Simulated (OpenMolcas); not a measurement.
# Au⁶⁺ among point charges: CASSCF and CASPT2 levels and susceptibility

How does a field of 6 point charges split the states of Au⁶⁺, and what χT follows?

Method: state-averaged CASSCF and CASPT2, spin-orbit coupling by RASSI with atomic mean-field integrals. Code: OpenMolcas 26.06.

## (1) What is computed

| Item | Value |
| --- | --- |
| Species | Au⁶⁺ (gold, Z = 79, 73 electrons) |
| Basis | ANO-RCC-VDZP [7s6p4d2f], 59 functions |
| Scalar Hamiltonian | DKH2, point nucleus |
| Inactive shells | 1s 2s 2p 3s 3p 3d 4s 4p 4d 4f 5s 5p |
| Active space | 5 electrons in 5 orbitals (5d) |
| Some configurations of this space | 5d5 |
| Orbitals | optimised for each spin and parity, averaged over all roots |

The outer shells:

5d5
```
5d [↑ ][↑ ][↑ ][↑ ][↑ ]
```

The ion sits among 6 point charges of -1.5 e arranged as a trigonal antiprism (D3d), 2.16 Å from the ion, with a polar angle of 60.8° against the regular 54.74°.

Each step is its own input file, run in one work folder so that later steps find the files of earlier ones. Labels, J, g values, rates, χT and fits are worked out afterwards by a script from the matrices that RASSI stores. The input lists half of the charges; inversion (Group=XYZ) makes the rest.

## (2) GATEWAY and SEWARD: basis and integrals

Input file a.inp:

```
&GATEWAY
Coord
1

Au 0.0 0.0 0.0
Basis=ANO-RCC-VDZP
Group=XYZ
NoMove
AngMom=0.0 0.0 0.0
AMFI
XField
3 Angstrom 0
0.000000 1.884712 1.055207 -1.500000
1.632208 -0.942356 1.055207 -1.500000
1.632208 0.942356 -1.055207 -1.500000
&SEWARD
```

The run is started by

```
> OMP_NUM_THREADS=1 MOLCAS_MEM=1689 MOLCAS_PROJECT=a pymolcas a.inp > a.log
```

What it wrote:

```text
Basis set label: AU.ANO-RCC...7S6P4D2F.

      Electronic valence basis set:
      ------------------
      Associated Effective Charge  79.000000 au
      Associated Actual Charge     79.000000 au
      Nuclear Model: Point charge

      Shell  nPrim  nBasis  Cartesian Spherical Contaminant
         s      24       7        X
         p      21       6        X
         d      15       4                 X
         f      11       2                 X
                  Relativistic Douglas-Kroll-Hess integrals:
                    - DKH order of Hamiltonian: 2
                    - DKH order of Properties : 0
                  Atomic mean-field integrals
```

## (3) Reference wave functions, sextets of even parity, 1 root

Input file a.inp:

```
&RASSCF
FileOrb=start.orb
Symmetry=1
Spin=6
nActEl=5 0 0
Inactive=15 19
Ras2=5 0
CIRoot=1 1 1
SDav=1
CIMx=300
Iter=120 100
PrWF=0.3
OrbListing=Nothing
MaxOrb=0
>>> COPY $Project.JobIph JOB001
```

The run is started by

```
> OMP_NUM_THREADS=1 MOLCAS_MEM=1689 MOLCAS_PROJECT=a pymolcas a.inp > a.log
```

start.orb holds the contracted functions of the basis, ordered by shell, or the orbitals of the step before.

What it wrote:

```text
Wave function specifications:
      -----------------------------

      Number of closed shell electrons          68
      Number of electrons in active shells       5
      Max number of holes in RAS1 space          0
      Max nr of electrons in RAS3 space          0
      Number of inactive orbitals               34
      Number of active orbitals                  5
      Number of secondary orbitals              20
      Spin quantum number                      2.5
      State symmetry                             1
Orbital specifications:
      -----------------------

      Symmetry species                           1   2
                                                ag  au
      Frozen orbitals                            0   0
      Inactive orbitals                         15  19
      Active orbitals                            5   0
      RAS1 orbitals                              0   0
      RAS2 orbitals                              5   0
      RAS3 orbitals                              0   0
      Secondary orbitals                         7  13
      Deleted orbitals                           0   0
      Number of basis functions                 27  32
      Number of CSFs                             1
      Number of root(s) required                 1
      Iter CI   SX   CI       RASSCF       Energy    max ROT     max BLB   max BLB  Level Ln srch  Step   QN
          iter iter root      energy       change     param      element    value   shift minimum  type update
 Nr of preliminary CI iterations:   1
      Total energies have been shifted. Add               -18000.00 au
        1   1    8    1  -997.17220142    0.00E+00   2.28E-01*  16  23 1  6.41E-01*  0.00   0.00    SX    NO
        2   1    7    1  -998.14485310   -9.73E-01*  3.82E-02   13  29 2 -1.27E-01*  0.00   0.00    SX    NO
        3   1    6    1  -998.17329220   -2.84E-02*  1.02E-03    9  25 2  1.24E-02*  0.00   0.00    SX    NO
        4   1    6    1  -998.17337296   -8.08E-05*  2.15E-04   19  25 2  1.75E-03*  0.00   0.00    SX    NO
        5   1    5    1  -998.17337489   -1.93E-06*  7.85E-05   13  29 2  3.56E-04*  0.00   0.80    QN   YES
        6   1    3    1  -998.17337505   -1.64E-07* -2.08E-06   19  22 2 -1.55E-05   0.00   1.01    QN   YES
        7   1    2    1  -998.17337506   -1.49E-10  -2.40E-07   19  22 2 -1.70E-06   0.00   1.17    QN   YES
      Convergence after  7 iterations
        8   1    2    1  -998.17337506   -2.55E-11  -2.40E-07   19  22 2 -3.35E-08   0.00   1.17    QN   YES
      Natural orbitals and occupation numbers for root  1
      sym 1:   1.000000   1.000000   1.000000   1.000000   1.000000
::    RASSCF root number  1 Total energy: -18998.17337506
```

## (4) Reference wave functions, quartets of even parity, 24 roots

Input file a.inp:

```
&RASSCF
FileOrb=start.orb
Symmetry=1
Spin=4
nActEl=5 0 0
Inactive=15 19
Ras2=5 0
CIRoot=24 24 1
SDav=24
CIMx=300
Iter=120 100
PrWF=0.3
OrbListing=Nothing
MaxOrb=0
>>> COPY $Project.JobIph JOB002
```

The run is started by

```
> OMP_NUM_THREADS=1 MOLCAS_MEM=1689 MOLCAS_PROJECT=a pymolcas a.inp > a.log
```

What it wrote, cut to the lines that bear on the results:

```text
[...]
      Number of active orbitals                  5
[...]
      Spin quantum number                      1.5
[...]
      Active orbitals                            5   0
[...]
      Number of CSFs                            24
      Number of root(s) required                24
[...]
      Convergence after  7 iterations
[...]
      Natural orbitals and occupation numbers for root  1
      sym 1:   1.145962   1.536032   1.000254   0.465972   0.851779
      Natural orbitals and occupation numbers for root  2
      sym 1:   1.130854   1.004790   1.536819   0.869146   0.458391
      Natural orbitals and occupation numbers for root  3
      sym 1:   1.340369   1.340375   1.000000   0.659631   0.659625
::    RASSCF root number  1 Total energy: -18998.03346731
::    RASSCF root number  2 Total energy: -18998.03346730
::    RASSCF root number  3 Total energy: -18998.03334578
[...]
::    RASSCF root number 21 Total energy: -18997.92891667
::    RASSCF root number 22 Total energy: -18997.92749954
::    RASSCF root number 23 Total energy: -18997.92347784
::    RASSCF root number 24 Total energy: -18997.92347782
```

## (5) Reference wave functions, doublets of even parity, 75 roots

Input file a.inp:

```
&RASSCF
FileOrb=start.orb
Symmetry=1
Spin=2
nActEl=5 0 0
Inactive=15 19
Ras2=5 0
CIRoot=75 75 1
SDav=75
CIMx=300
Iter=120 100
PrWF=0.3
OrbListing=Nothing
MaxOrb=0
>>> COPY $Project.JobIph JOB003
```

What it wrote, cut to the lines that bear on the results:

```text
[...]
      Number of active orbitals                  5
[...]
      Spin quantum number                      0.5
[...]
      Active orbitals                            5   0
[...]
      Number of CSFs                            75
      Number of root(s) required                75
[...]
      Convergence after  6 iterations
[...]
      Natural orbitals and occupation numbers for root  1
      sym 1:   1.535729   0.455355   1.017832   1.535729   0.455355
      Natural orbitals and occupation numbers for root  2
      sym 1:   1.477232   0.497122   1.037752   1.509124   0.478769
      Natural orbitals and occupation numbers for root  3
      sym 1:   1.467440   0.504154   1.039791   1.517250   0.471365
::    RASSCF root number  1 Total energy: -18997.97095316
::    RASSCF root number  2 Total energy: -18997.97045101
::    RASSCF root number  3 Total energy: -18997.97045100
[...]
::    RASSCF root number 27 Total energy: -18997.92230234
::    RASSCF root number 28 Total energy: -18997.92230234
::    RASSCF root number 29 Total energy: -18997.92013816
::    RASSCF root number 30 Total energy: -18997.92013815
```

## (6) State interaction with spin-orbit coupling

Input file a.inp:

```
&RASSI
NrOfJobIphs=3 1 24 75
1
1 2 3 4 5 6 7 8 9 10 11 12 13 14 15 16 17 18 19 20 21 22 23 24
1 2 3 4 5 6 7 8 9 10 11 12 13 14 15 16 17 18 19 20 21 22 23 24 25 26 27
28 29 30 31 32 33 34 35 36 37 38 39 40 41 42 43 44 45 46 47 48 49 50 51
52 53 54 55 56 57 58 59 60 61 62 63 64 65 66 67 68 69 70 71 72 73 74 75
IphNames
JOB001
JOB002
JOB003
EJob
SpinOrbit
DIPRint=1.0
SOCoupling=1000.0
Subsets=2
Property=9
'ANGMOM' 1 'ANGMOM' 2 'ANGMOM' 3 'MLTPL  1' 1 'MLTPL  1' 2 'MLTPL  1' 3
'AMFI' 1 'AMFI' 2 'AMFI' 3
SOProperty=3
'ANGMOM' 1 'ANGMOM' 2 'ANGMOM' 3
```

What it wrote:

```text
SPIN-FREE ENERGIES:
  (Shifted by EMIN (a.u.) =     -18998.1733750551)

 SF State       Relative EMIN(au)   Rel lowest level(eV)    D:o, cm**(-1)      L_eff

     1             0.0000000000        0.0000000000              0.0000         0.0
     2             0.1399077456        3.8070837044          30706.2009         3.7
     3             0.1399077523        3.8070838879          30706.2024         3.7
     4             0.1400292753        3.8103906952          30732.8736         3.7
     5             0.1443017933        3.9266518336          31670.5829         4.0
     6             0.1443268869        3.9273346653          31676.0903         4.0
     7             0.1443268878        3.9273346908          31676.0905         4.0
     8             0.1455915057        3.9617466964          31953.6420         4.0
     9             0.1455915080        3.9617467588          31953.6426         4.0
    10             0.1461453059        3.9768163675          32075.1871         4.0
    11             0.1675192024        4.5584297209          36766.2152         1.9
    12             0.1675192055        4.5584298033          36766.2159         1.9
    13             0.1750697612        4.7638908931          38423.3713         2.1
    14             0.1750697668        4.7638910437          38423.3725         2.1
    15             0.1760881680        4.7916031539          38646.8858         1.6
    16             0.1769002728        4.8137016498          38825.1222         2.0
    17             0.1864582338        5.0737870173          40922.8521         1.7
    18             0.1864582357        5.0737870701          40922.8525         1.7
    26             0.2024218937        5.5081803337          44426.4705         5.7
    27             0.2029240471        5.5218446243          44536.6804         5.7
    28             0.2029240512        5.5218447354          44536.6813         5.7
    29             0.2054702567        5.5911305184          45095.5089         5.8
    30             0.2058440843        5.6013028838          45177.5545         5.9
    31             0.2058440884        5.6013029957          45177.5554         5.9
    32             0.2071608316        5.6371334031          45466.5471         5.9
    33             0.2071608331        5.6371334456          45466.5475         5.9
    34             0.2072756195        5.6402569410          45491.7402         5.9
    35             0.2083718162        5.6700859724          45732.3275         5.9
    36             0.2085891616        5.6760002422          45780.0293         6.0
    37             0.2085891624        5.6760002635          45780.0295         6.0
    38             0.2095416842        5.7019197027          45989.0839         6.0
    39             0.2286051352        6.2206626309          50173.0278         3.1
    40             0.2290335473        6.2323203187          50267.0534         3.1
    41             0.2290335553        6.2323205376          50267.0551         3.1
    42             0.2344129661        6.3787017613          51447.6993         2.7
    43             0.2344129661        6.3787017613          51447.6993         2.7
    44             0.2404214375        6.5422005973          52766.4064         3.4
    19             0.2418739070        6.5817243053          53085.1866         3.0
    45             0.2433356734        6.6215009950          53406.0072         3.5
    46             0.2438150228        6.6345447576          53511.2122         3.2
Eigenvalues of complex Hamiltonian:
   -----------------------------------
  (Shifted by EMIN (a.u.) =     -18998.1733750551)

 SO State       Relative EMIN(au)   Rel lowest level(eV)    D:o, cm**(-1)     J-value

     1            -0.0353795985        0.0000000000              0.0000         2.4
     2            -0.0353795985        0.0000000000              0.0000         2.4
     3            -0.0345216634        0.0233456050            188.2950         2.1
     4            -0.0345216634        0.0233456050            188.2950         2.1
     5            -0.0335414534        0.0500184781            403.4262         1.2
     6            -0.0335414534        0.0500184781            403.4262         1.2
     7             0.0565991967        2.5028705221          20187.0122         2.4
     8             0.0565991967        2.5028705221          20187.0122         2.4
     9             0.0661572981        2.7629597113          22284.7729         2.1
    10             0.0661572981        2.7629597113          22284.7729         2.1
    11             0.0732108391        2.9548963408          23832.8463         1.4
    12             0.0732108391        2.9548963408          23832.8463         1.4
    13             0.0973300083        3.6112123687          29126.3920         3.1
    14             0.0973300083        3.6112123687          29126.3920         3.1
    15             0.1009182974        3.7088546916          29913.9305         3.2
    16             0.1009182974        3.7088546916          29913.9305         3.2
    17             0.1047702062        3.8136704688          30759.3267         3.2
    18             0.1047702062        3.8136704688          30759.3267         3.2
    19             0.1051586894        3.8242416344          30844.5889         2.9
    20             0.1051586894        3.8242416344          30844.5889         2.9
    21             0.1086933031        3.9204233736          31620.3470         3.3
    22             0.1086933031        3.9204233736          31620.3470         3.3
    23             0.1090668595        3.9305883616          31702.3331         2.3
    24             0.1090668595        3.9305883616          31702.3331         2.3
    25             0.1111134184        3.9862780652          32151.5009         4.3
    26             0.1111134184        3.9862780652          32151.5009         4.3
    27             0.1125100052        4.0242811299          32458.0163         4.3
    28             0.1125100052        4.0242811299          32458.0163         4.3
    29             0.1135502966        4.0525889004          32686.3338         3.5
    30             0.1135502966        4.0525889004          32686.3338         3.5
    31             0.1139094905        4.0623630637          32765.1678         4.7
    32             0.1139094905        4.0623630637          32765.1678         4.7
    33             0.1150516515        4.0934428491          33015.8432         2.7
    34             0.1150516515        4.0934428491          33015.8432         2.7
    35             0.1156818190        4.1105905788          33154.1489         3.3
    36             0.1156818190        4.1105905788          33154.1489         3.3
    37             0.1184141944        4.1849423015          33753.8360         4.3
    38             0.1184141944        4.1849423015          33753.8360         4.3
    39             0.1203535681        4.2377153484          34179.4793         2.8
    40             0.1203535681        4.2377153484          34179.4793         2.8
    41             0.1210451615        4.2565345640          34331.2665         3.7
Weights of the five most important spin-orbit-free states for each spin-orbit state.

 SO State  Total energy (au)           Spin-free states, spin, and weights
 -------------------------------------------------------------------------------------------------------
    1        -0.035380       1 2.5  0.7742   15 1.5  0.0817   11 1.5  0.0313   12 1.5  0.0313    4 1.5  0.0194
    2        -0.035380       1 2.5  0.7742   15 1.5  0.0817   11 1.5  0.0313   12 1.5  0.0313    4 1.5  0.0194
    3        -0.034522       1 2.5  0.7894   15 1.5  0.0564   12 1.5  0.0280   11 1.5  0.0280   17 1.5  0.0142
    4        -0.034522       1 2.5  0.7894   15 1.5  0.0564   12 1.5  0.0280   11 1.5  0.0280   17 1.5  0.0142
    5        -0.033541       1 2.5  0.8033   18 1.5  0.0406   17 1.5  0.0406   11 1.5  0.0282   12 1.5  0.0282
    6        -0.033541       1 2.5  0.8033   18 1.5  0.0406   17 1.5  0.0406   11 1.5  0.0282   12 1.5  0.0282
    7         0.056599       1 2.5  0.1029   39 0.5  0.0692   41 0.5  0.0658   40 0.5  0.0658   45 0.5  0.0656
    8         0.056599       1 2.5  0.1029   39 0.5  0.0692   41 0.5  0.0658   40 0.5  0.0658   45 0.5  0.0656
    9         0.066157       4 1.5  0.0953    1 2.5  0.0843    5 1.5  0.0745   42 0.5  0.0585   43 0.5  0.0585
   10         0.066157       4 1.5  0.0953    1 2.5  0.0843    5 1.5  0.0745   42 0.5  0.0585   43 0.5  0.0585
   11         0.073211       1 2.5  0.0696   44 0.5  0.0640    8 1.5  0.0535    9 1.5  0.0535    6 1.5  0.0452
   12         0.073211       1 2.5  0.0696   44 0.5  0.0640    8 1.5  0.0535    9 1.5  0.0535    6 1.5  0.0452
```

These steps took 24 s in all on 1 thread, shared host.

States without spin-orbit coupling:

```csv
state,degeneracy,E (cm-1),free-ion L (%)
6A1,1,0,S (100)
4E,2,30706,G (85)
4A2,1,30733,G (86)
4A1,1,31671,G (98)
4E,2,31676,G (98)
4E,2,31954,G (99)
4A1,1,32075,G (100)
4E,2,36766,P (48)
4E,2,38423,D (92)
4A2,1,38647,P (87)
4A1,1,38825,D (98)
4E,2,40923,D (58)
2A1,1,44426,I (83)
2E,2,44537,I (83)
2A2,1,45096,I (90)
2E,2,45178,I (92)
2E,2,45467,I (94)
2A2,1,45492,I (94)
2A1,1,45732,I (96)
2E,2,45780,I (98)
2A1,1,45989,I (99)
2A1,1,50173,D (55)
2E,2,50267,D (56)
2E,2,51448,D (75)
```

With spin-orbit coupling:

```tsv
E (cm-1)	Degeneracy	Label	2S+1	g
0.0	2	E1/2	6	1.66 5.56 5.56
188.3	2	E3/2	6	0.00 0.00 5.70
403.4	2	E1/2	6	0.12 0.12 9.31
20187	2	E1/2	4	0.34 3.01 3.01
22285	2	E3/2	4	0.00 0.00 2.81
23833	2	E1/2	4	0.12 0.12 4.44
29126	2	E1/2	4	1.13 4.00 4.00
29914	2	E3/2	4	0.00 0.00 3.05
30759	2	E1/2	4	1.95 3.29 3.29
30845	2	E1/2	4	1.04 1.04 3.12
31620	2	E3/2	4	0.00 0.00 6.95
31702	2	E1/2	4	0.12 0.12 5.38
32152	2	E1/2	4	2.95 2.95 3.31
32458	2	E3/2	4	0.00 0.00 4.53
32686	2	E1/2	4	2.34 2.34 4.66
32765	2	E1/2	4	0.22 4.77 4.77
33016	2	E1/2	4	1.01 1.01 10.21
33154	2	E3/2	4	0.00 0.00 3.48
33754	2	E1/2	4	1.87 4.23 4.23
34179	2	E1/2	4	0.16 0.16 2.94
34331	2	E3/2	4	0.00 0.00 4.95
34925	2	E1/2	4	2.41 2.89 2.89
35368	2	E1/2	4	1.75 1.75 6.08
35388	2	E3/2	4	0.00 0.00 2.00
```

The table of states holds 24 of 67 computed; the rest, higher up, is left out. Principal g values are given for doublets only; a zero marks a field direction without first-order Zeeman splitting.

Powder χT (cm³ K/mol): 2.05 at 2 K, 2.09 at 5 K, 2.16 at 10 K, 2.29 at 20 K, 2.69 at 50 K, 3.19 at 100 K, 3.47 at 150 K, 3.63 at 200 K, 3.73 at 250 K, 3.78 at 300 K.

Orbitals of the lowest block (energies include the constant potential of the surroundings):

```
shell     space  energy (hartree)  mean occupation  ⟨r²⟩ (bohr²)
   1s  inactive        -2977.0572            2.000      0.000362
   2s  inactive         -532.1779            2.000       0.00591
   2p  inactive         -462.6920            6.000       0.00497
   3s  inactive         -128.9619            2.000        0.0385
   3p  inactive         -108.3321            6.000        0.0394
   3d  inactive          -85.1187           10.000        0.0329
   4s  inactive          -30.1714            2.000         0.187
   4p  inactive          -23.2476            6.000         0.212
   4d  inactive          -14.5276           10.000         0.242
   4f  inactive           -4.8664           14.000         0.293
   5s  inactive           -5.6476            2.000         0.974
   5p  inactive           -3.6269            6.000          1.22
   5d      RAS2                              5.000          1.90
```

[end of part 1 of 2]
